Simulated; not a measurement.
# TiO2: a test of stability by relaxation

The task, for TiO2: disturb the structure and relax it again.

Program: an electronic-structure code. Level of theory: DFT r2SCAN, scalar-relativistic, plane waves, PAW. These are calculated values, not measurements.

## (1) The system as given

Symmetry: Pbcn, No. 60, orthorhombic system. Conventional cell: a = 4.544 Å, b = 5.514 Å, c = 4.895 Å, α = 90.00°, β = 90.00°, γ = 90.00°. Ti (site symmetry 2) has 6 O at 1.87 to 2.10 Å as nearest neighbours. O (site symmetry 1) is surrounded by 3 Ti at 1.87 to 2.10 Å.

Coordinates:

```cif
data_structure
_symmetry_space_group_name_H-M 'Pbcn'
_symmetry_Int_Tables_number 60
_cell_length_a 4.5445
_cell_length_b 5.5139
_cell_length_c 4.8945
_cell_angle_alpha 90.000
_cell_angle_beta 90.000
_cell_angle_gamma 90.000
_cell_volume 122.65
loop_
_atom_site_label
_atom_site_type_symbol
_atom_site_symmetry_multiplicity
_atom_site_Wyckoff_symbol
_atom_site_fract_x
_atom_site_fract_y
_atom_site_fract_z
_atom_site_occupancy
Ti1 Ti 4 c 0.00000 0.17563 0.25000 1
O1 O 8 d 0.27110 0.38176 0.41910 1
```

This cell was relaxed beforehand with the same method: volume 10.22 Å³/atom, gap on the mesh 3.04 eV.

## (2) The undisturbed cell

input.yaml reads:

```yaml
crystal:
  lattice:
    - [4.5444713988, 0.0, 0.0]
    - [0.0, 5.5138740228, 0.0]
    - [0.0, 0.0, 4.894541213]
  atoms:
    - { symbol: Ti, position: [0.0, 0.1756339016, 0.25] }
    - { symbol: Ti, position: [0.5, 0.3243660984, 0.75] }
    - { symbol: Ti, position: [0.0, 0.8243660984, 0.75] }
    - { symbol: Ti, position: [0.5, 0.6756339016, 0.25] }
    - { symbol: O, position: [0.2710995859, 0.3817595928, 0.4190959164] }
    - { symbol: O, position: [0.2289004141, 0.1182404072, 0.9190959164] }
    - { symbol: O, position: [0.7710995859, 0.1182404072, 0.5809040836] }
    - { symbol: O, position: [0.7289004141, 0.3817595928, 0.0809040836] }
    - { symbol: O, position: [0.7289004141, 0.6182404072, 0.5809040836] }
    - { symbol: O, position: [0.7710995859, 0.8817595928, 0.0809040836] }
    - { symbol: O, position: [0.2289004141, 0.8817595928, 0.4190959164] }
    - { symbol: O, position: [0.2710995859, 0.6182404072, 0.9190959164] }
basis:
  ecutwfc: 500
kpoints:
  mp_grid: { grid: [6, 4, 6] }
hamiltonian:
  xc: r2scan
scf:
  occupations: { method: gaussian, width: 0.05 }
output:
  forces: true
  stress: true
  eigenvalues: true
  write_density: true
  write_potential: true
  elf: true
  volumetric_format: npy
```

Started as:

```
> dft run input.yaml --threads 2 --pin off --max-ram 5120MiB --backend cpu --events-out ev --progress --plain --runs-dir out
```

What it wrote:

```text
Warning: RAYON_NUM_THREADS=2 ignored (pool sized by the plan → 2); use --threads N
Engine: dft, x86_64-unknown-linux-gnu
Pseudopotentials: kind: paw
Pseudopotential: Ti, paw, valence charge 12, recommended cutoff 500 eV (meta_gga), Ti.paw
Pseudopotential: O, paw, valence charge 6, recommended cutoff 500 eV (meta_gga), O.paw
Functional definition: r2SCAN
  parameter k0 = 0.174
  parameter k1 = 0.065
  parameter a1 = 4.9479
  exchange = r2scan_x(k0 = k0, k1 = k1, a1 = a1)
  correlation = r2scan_c
Crystal: 12 atoms, lattice volume = 122.646 Å³
Basis set: ecut = 500 eV, 3109 PW (Γ), exchange–correlation on 144×180×144 points (64 copies of the dense FFT grid, shifted against one another)
Bands: 60, of which v1, the nominal top of the filled ones, is band 48 counted from 1 (47 counted from 0)
Symmetry: 8 space group operations
Space group: Pbcn (ITA 60), of the structure as read, at distance tolerance 5.0e-5 Å
k-points: 48 of 144
Non-local potential: Ti, projectors of the file, l = 0: 3, l = 1: 2, l = 2: 3, l = 3: 1
Non-local potential: O, projectors of the file, l = 0: 2, l = 1: 2, l = 2: 1
PAW form: soft (Blöchl's): semilocal exchange-correlation on the pseudo side does not see the compensation charge
PAW frozen core: Ti, regenerated for the run's functional (the file was generated under x = pbe(κ = 0.804, μ = 0.2195149727645171), c = pbe(β = 0.06672455060314922))
PAW frozen core: O, regenerated for the run's functional (the file was generated under x = pbe(κ = 0.804, μ = 0.2195149727645171), c = pbe(β = 0.06672455060314922))
PAW one-centre angular grid: Ti, 590 points (default); XC on 160 Gauss nodes
PAW one-centre angular grid: O, 302 points (default); XC on 160 Gauss nodes
Initial density: superposition of atomic densities (neutral atoms: chi_scale 0, normalization atom), corrected by the library's trained network
Initial wavefunctions: pseudopotential atomic-orbital guess
Functional: x = r2scan, c = r2scan; τ floored in thin density (d = 2e-4 eV/Å³)
SCF iter   1: F=—  HF=-14585.201441 eV  |F-HF|=—  |Δ(HF+E_count)|=         —  Δρ=2.78e-2  dr2=1.10e0  dr2_τ=7.79e-1  ethr=1.77e-3  ⟨swp⟩=5.1  Hψ=11015  notcnv=0
preconditioner: auto → Resta (q_TF=auto, 2.619 Å⁻¹)  ε∞=7.3  [insulator: Δε(μ)=3.519 eV  Ē_g=10.689 eV  σ=0.050 eV  W_gap=1.00  n_scr=34 (ndim 8)  ℏωp=26.8 eV  f_vac=0.015  D(μ)=0.00/eV (n_scr^D=0)  ε∞_Penn≈7.3]
SCF iter   2: F=—  HF=-14585.246751 eV  |F-HF|=—  |Δ(HF+E_count)|=   4.53e-2  Δρ=1.26e-2  dr2=9.40e-2  dr2_τ=5.73e-2  ethr=1.14e-3  ⟨swp⟩=3.0  Hψ=5887  notcnv=0  defer=305
SCF iter   3: F=—  HF=-14585.235736 eV  |F-HF|=—  |Δ(HF+E_count)|=   1.10e-2  Δρ=4.25e-3  dr2=1.25e-2  dr2_τ=1.13e-3  ethr=9.80e-5  ⟨swp⟩=2.0  Hψ=4382  notcnv=0  defer=305
SCF iter   4: F=—  HF=-14585.235585 eV  |F-HF|=—  |Δ(HF+E_count)|=   1.52e-4  Δρ=1.24e-3  dr2=9.93e-4  dr2_τ=2.18e-4  ethr=1.30e-5  ⟨swp⟩=2.0  Hψ=3998  notcnv=0  defer=305
SCF iter   5: F=—  HF=-14585.235686 eV  |F-HF|=—  |Δ(HF+E_count)|=   1.01e-4  Δρ=1.86e-4  dr2=4.96e-5  dr2_τ=2.94e-6  ethr=1.03e-6  ⟨swp⟩=2.0  Hψ=3719  notcnv=0  defer=305
SCF iter   6: F=—  HF=-14585.235695 eV  |F-HF|=—  |Δ(HF+E_count)|=   9.43e-6  Δρ=4.06e-5  dr2=2.91e-6  dr2_τ=1.17e-7  ethr=5.17e-8  ⟨swp⟩=2.1  Hψ=4517  notcnv=0  defer=305
SCF iter   7: F=—  HF=-14585.235695 eV  |F-HF|=—  |Δ(HF+E_count)|=   1.77e-7  Δρ=1.38e-5  dr2=2.75e-7  dr2_τ=1.37e-8  ethr=3.03e-9  ⟨swp⟩=2.0  Hψ=3718  notcnv=0  defer=305
SCF iter   8: F=-14585.235695 eV  HF=-14585.235695 eV  |F-HF|=7.70e-9  |Δ(HF+E_count)|=   2.00e-9  Δρ=3.27e-6  dr2=1.26e-8  dr2_τ=7.60e-10  ethr=1.04e-10  ⟨swp⟩=13.7  Hψ=18328  notcnv=0
SCF 1 converged in 8 iterations: F = -14585.235695 eV  dr2 = 1.26e-8
SCF converged after 8 iterations
Free energy (F): -14585.235695 eV
Harris-Foulkes:  -14585.235695 eV  (|F-HF|=7.70e-9)
Internal energy: -14585.235695 eV  (E = F + TS)
E sigma→0 (E₀):  -14585.235695 eV
Fermi energy:    10.204176 eV
--- Per-component energies (eV) ---
  E_band       = -847.811552
  E_kinetic    = 2503.422986
  E_local      = -5959.293938  (includes V_loc(G=0)·N_el)
  E_nonlocal   = 384.788902
  E_hartree    = 2257.830390
  E_xc         = -965.967438
  E_vxc        = -1386.612159  (∫ρ·V_xc dr)
  E_paw        = -5495.395225  (= ΣΔE_a)
  E_vpaw       = -996.929130  (= ΣTr[D̂ρ^β])
  E_aug_tail   = 0.008493  (compensation charges beyond the density's cutoff)
  E_vtau       = 91.143039  (kinetic-family band-sum trace: ∫τ·v_τ [+ j·A + Jᵃ·Aᵃ] dr)
  E_ewald      = -7309.360509
  E_core_change = -1.269356  (= ΣΔE_core)
  E_smearing   = -0.000000  (= −TS)
  E_closure    = -0.000000  (closes the sum)
  Σ components = -14585.235695   (vs F -14585.235695, Δ=0.00e0)
--- Forces (eV/Å), atoms counted from 1 ---
  atom   1  Ti     0.00000000     0.00112769    -0.00000000
  atom   2  Ti     0.00000000    -0.00112769     0.00000000
  atom   3  Ti     0.00000000    -0.00112769     0.00000000
  atom   4  Ti    -0.00000000     0.00112769     0.00000000
  atom   5  O      0.00202957     0.00136945     0.00176545
  atom   6  O     -0.00202957    -0.00136945     0.00176545
  atom   7  O      0.00202957    -0.00136945    -0.00176545
  atom   8  O     -0.00202957     0.00136945    -0.00176545
  atom   9  O     -0.00202957    -0.00136945    -0.00176545
  atom  10  O      0.00202957     0.00136945    -0.00176545
  atom  11  O     -0.00202957     0.00136945     0.00176545
  atom  12  O      0.00202957    -0.00136945     0.00176545
  max |Σ_I F_I| component: 1.30e-18 eV/Å
--- Stress (GPa, compression-positive) ---
        0.023268       0.000000       0.000000
        0.000000       0.007349       0.000000
        0.000000       0.000000      -0.017809
  P = ⅓ Tr σ = 0.0043 GPa (0.043 kbar)
--- Band table (eV; the first three rows and the last of 48) ---
  k-point 0: bands = ["-49.9244", "-49.9011", "-49.8951", "-49.8886", "-25.3100", "-25.2299", "-25.2082", "-25.1302", "-25.1276", "-25.1194", "-25.0951", "-25.0761", "-25.0239", "-25.0158", "-24.9939", "-24.9905", "-10.1557", "-8.9567", "-8.8000", "-8.5884", "-8.5796", "-8.5251", "-8.3398", "-8.2370", "3.5785", "3.7274", "4.1587", "4.1992", "4.6420", "4.7001", "4.8349", "5.1835", "5.4619", "5.5646", "6.1372", "6.1665", "6.3107", "6.4282", "6.4282", "6.8905", "7.0417", "7.1151", "7.7588", "8.1266", "8.1717", "8.2429", "8.6562", "8.6824", "11.7624", "11.7759", "11.9074", "11.9503", "11.9606", "12.3921", "12.6891", "12.7675", "12.9300", "13.1594", "13.5583", "13.8206"]
  k-point 1: bands = ["-49.9220", "-49.9007", "-49.8955", "-49.8910", "-25.2917", "-25.2465", "-25.1965", "-25.1881", "-25.0978", "-25.0946", "-25.0761", "-25.0702", "-25.0300", "-25.0256", "-25.0079", "-24.9982", "-10.0564", "-8.9575", "-8.8351", "-8.7095", "-8.4734", "-8.4631", "-8.4254", "-8.2726", "3.6847", "3.9677", "4.1613", "4.1704", "4.2174", "4.7422", "4.9617", "5.1085", "5.4576", "5.5522", "6.0256", "6.2884", "6.3391", "6.5690", "6.6404", "6.6485", "7.0015", "7.4690", "7.6142", "7.8372", "8.0086", "8.3129", "8.5458", "8.6419", "11.8494", "11.8767", "11.8994", "11.9490", "12.0951", "12.3296", "12.7167", "12.7717", "13.0408", "13.2275", "13.4958", "13.8445"]
  k-point 2: bands = ["-49.9155", "-49.8996", "-49.8976", "-49.8966", "-25.2666", "-25.2415", "-25.2375", "-25.1668", "-25.1047", "-25.0650", "-25.0629", "-25.0613", "-25.0405", "-25.0370", "-25.0354", "-25.0089", "-9.7820", "-9.0689", "-8.8765", "-8.8125", "-8.5376", "-8.3910", "-8.3768", "-8.3674", "3.8142", "3.8421", "4.2250", "4.2730", "4.5454", "4.6331", "4.8843", "5.0526", "5.3627", "5.7096", "5.9518", "6.0826", "6.4198", "6.5888", "6.7796", "6.7903", "6.8855", "7.1981", "7.5189", "7.8002", "7.9187", "8.3690", "8.4306", "8.5108", "11.7922", "11.8236", "12.0319", "12.0677", "12.4285", "12.5082", "12.6620", "12.9009", "13.1339", "13.2767", "13.3779", "13.7930"]
  k-point 47: bands = ["-49.9022", "-49.9022", "-49.9022", "-49.9022", "-25.2607", "-25.2607", "-25.2607", "-25.2607", "-25.0539", "-25.0539", "-25.0539", "-25.0539", "-25.0193", "-25.0193", "-25.0193", "-25.0193", "-9.0806", "-9.0806", "-9.0806", "-9.0806", "-8.4889", "-8.4889", "-8.4889", "-8.4889", "4.1390", "4.1390", "4.1390", "4.1390", "4.7048", "4.7048", "4.7048", "4.7048", "5.8802", "5.8802", "5.8802", "5.8802", "6.8503", "6.8503", "6.8503", "6.8503", "7.3912", "7.3912", "7.3912", "7.3912", "7.8639", "7.8639", "7.8639", "7.8639", "12.1083", "12.1083", "12.1083", "12.1083", "12.5826", "12.5826", "12.5826", "12.5826", "12.9999", "12.9999", "12.9999", "12.9999"]
```

It took 29 s on 2 threads of Intel Xeon Platinum 8375C at 2.90GHz (Ice Lake), shared host; peak memory 0.87 GiB.

Density in a lattice plane of the grid's cell (edges 4.54 and 4.89 Å, at 0.118 of the third edge), which holds O.

Ten even steps from ' ' (0.03 e/Å³) to '@' (8.01 e/Å³):
```
    ..==##%%##==::                          
    ..==##%%##++::                          
    ..--++**++--..                          
      ..::::::..                            
                                            
                              ..::::::..    
                            ..--++**++--..  
                            ::++##%%##==::  
                            ::==##%%##==..  
                            ..::==++==::..  
                              ....::....    
..                                        ..
==--::                                ..::--
%%##==..                              ..==##
@@%%++::                              ::++%%
%%##==..                              ::==##
==--::..                                ::--
....                                      ..
      ....::....                            
    ..::==++==::..                          
```
Columns run along the first of these edges and rows up along the second, over one cell in 22 and 20 even steps from the bottom left corner. Atoms in the plane (fractional): O at (0.23, 0.92), O at (0.77, 0.58).

ELF in the same plane.

Ten even steps from ' ' (0.01) to '@' (0.82):
```
==%%@@@@##++**@@@@@@**::                  ..
++%%@@@@**==**@@@@%%++::                  ..
--##@@@@%%%%%%@@@@##--..        ....        
..==%%@@@@@@@@@@##==..      ..--==++==::..  
  ..==##%%%%%%##==::      ::==##%%%%%%##==..
..  ..--======--..      ..==##@@@@@@@@@@%%==
--        ....        ..==##@@@@%%%%%%@@@@##
++..                  ::**@@@@@@**==**@@@@%%
==..                  ::**@@@@@@**++**@@@@%%
::                    ..++%%@@@@@@%%@@@@%%**
..                      --**%%@@@@@@@@##==::
----..                  ..--++##%%##++::::--
####**--..                  ::----::..::++**
**##%%**::                          ..++##**
==++##**::                          ::**##++
****##++..                          ::**%%##
##**++::..::----::                  ..--**##
----::--++######++--..                ..::--
..::++%%@@@@@@@@%%**--                      
::**@@@@@@@@@@@@@@%%++..                    
```
Columns run along the first of these edges and rows up along the second, over one cell in 22 and 20 even steps from the bottom left corner. Atoms in the plane (fractional): O at (0.23, 0.92), O at (0.77, 0.58).

Both are smooth fields of the valence electrons: close to the nuclei they are not physical.

The highest ELF values outside the cores: 0.84 in the shell around O, 0.6 Å from O; 0.84 beside O, off the lines to its neighbours, 0.6 Å from O.

Reference values: F = -14585.2357 eV; pressure 0.00 GPa; largest force 0.003 eV/Å; gap on the mesh 3.04 eV.

## (3) Breaking the symmetry

Atom 12 moved 0.30 Å. Displacements in the unstrained cell, with the mean shift removed:

| atom | ux (Å) | uy (Å) | uz (Å) |
| --- | --- | --- | --- |
| Ti1 | -0.022 | -0.010 | -0.005 |
| Ti2 | -0.022 | -0.010 | -0.005 |
| Ti3 | -0.022 | -0.010 | -0.005 |
| Ti4 | -0.022 | -0.010 | -0.005 |
| O5 | -0.022 | -0.010 | -0.005 |
| O6 | -0.022 | -0.010 | -0.005 |
| O7 | -0.022 | -0.010 | -0.005 |
| O8 | -0.022 | -0.010 | -0.005 |
| O9 | -0.022 | -0.010 | -0.005 |
| O10 | -0.022 | -0.010 | -0.005 |
| O11 | -0.022 | -0.010 | -0.005 |
| O12 | 0.243 | 0.115 | 0.057 |

## (4) The disturbed cell, one point

input.yaml reads:

```yaml
crystal:
  lattice:
    - [4.5444713988, 0.0, 0.0]
    - [0.0, 5.5138740228, 0.0]
    - [0.0, 0.0, 4.894541213]
  atoms:
    - { symbol: Ti, position: [-0.0048647513, 0.1737376812, 0.248939742] }
    - { symbol: Ti, position: [0.4951352487, 0.322469878, 0.748939742] }
    - { symbol: Ti, position: [-0.0048647513, 0.822469878, 0.748939742] }
    - { symbol: Ti, position: [0.4951352487, 0.6737376812, 0.248939742] }
    - { symbol: O, position: [0.2662348346, 0.3798633724, 0.4180356584] }
    - { symbol: O, position: [0.2240356628, 0.1163441868, 0.9180356584] }
    - { symbol: O, position: [0.7662348346, 0.1163441868, 0.5798438256] }
    - { symbol: O, position: [0.7240356628, 0.3798633724, 0.0798438256] }
    - { symbol: O, position: [0.7240356628, 0.6163441868, 0.5798438256] }
    - { symbol: O, position: [0.7662348346, 0.8798633724, 0.0798438256] }
    - { symbol: O, position: [0.2240356628, 0.8798633724, 0.4180356584] }
    - { symbol: O, position: [0.3246118505, 0.6390988313, 0.9307587545] }
basis:
  ecutwfc: 500
kpoints:
  mp_grid: { grid: [6, 4, 6] }
hamiltonian:
  xc: r2scan
scf:
  occupations: { method: gaussian, width: 0.05 }
output:
  forces: true
  stress: true
  eigenvalues: true
```

Started as:

```
> dft run input.yaml --threads 2 --pin off --max-ram 5120MiB --backend cpu --events-out ev --progress --plain --runs-dir out
```

What it wrote, shortened:

```text
Warning: RAYON_NUM_THREADS=2 ignored (pool sized by the plan → 2); use --threads N
[...]
[... 4 set-up lines as earlier in the session ...]
[...]
Crystal: 12 atoms, lattice volume = 122.646 Å³
[...]
  atom   5  O     -0.03063964     0.06623978     0.31255006
  atom   6  O     -0.01077014     0.41801818    -0.04740723
  atom   7  O      0.13818695    -0.25300706     0.18944533
  atom   8  O      0.64751879    -0.45182660     0.12743636
[...]
--- Stress (GPa, compression-positive) ---
        2.889786       0.303873       2.132622
        0.303874       0.119778      -0.137970
        2.132621      -0.137969       4.443668
  P = ⅓ Tr σ = 2.4844 GPa (24.844 kbar)
--- Band table (eV; the first three rows and the last of 76) ---
[...]
```

Run time: 54 s. Hardware: 2 threads of Intel Xeon Platinum 8375C at 2.90GHz (Ice Lake), shared host; peak memory 0.93 GiB.

(Continued in part 2 of 3.)
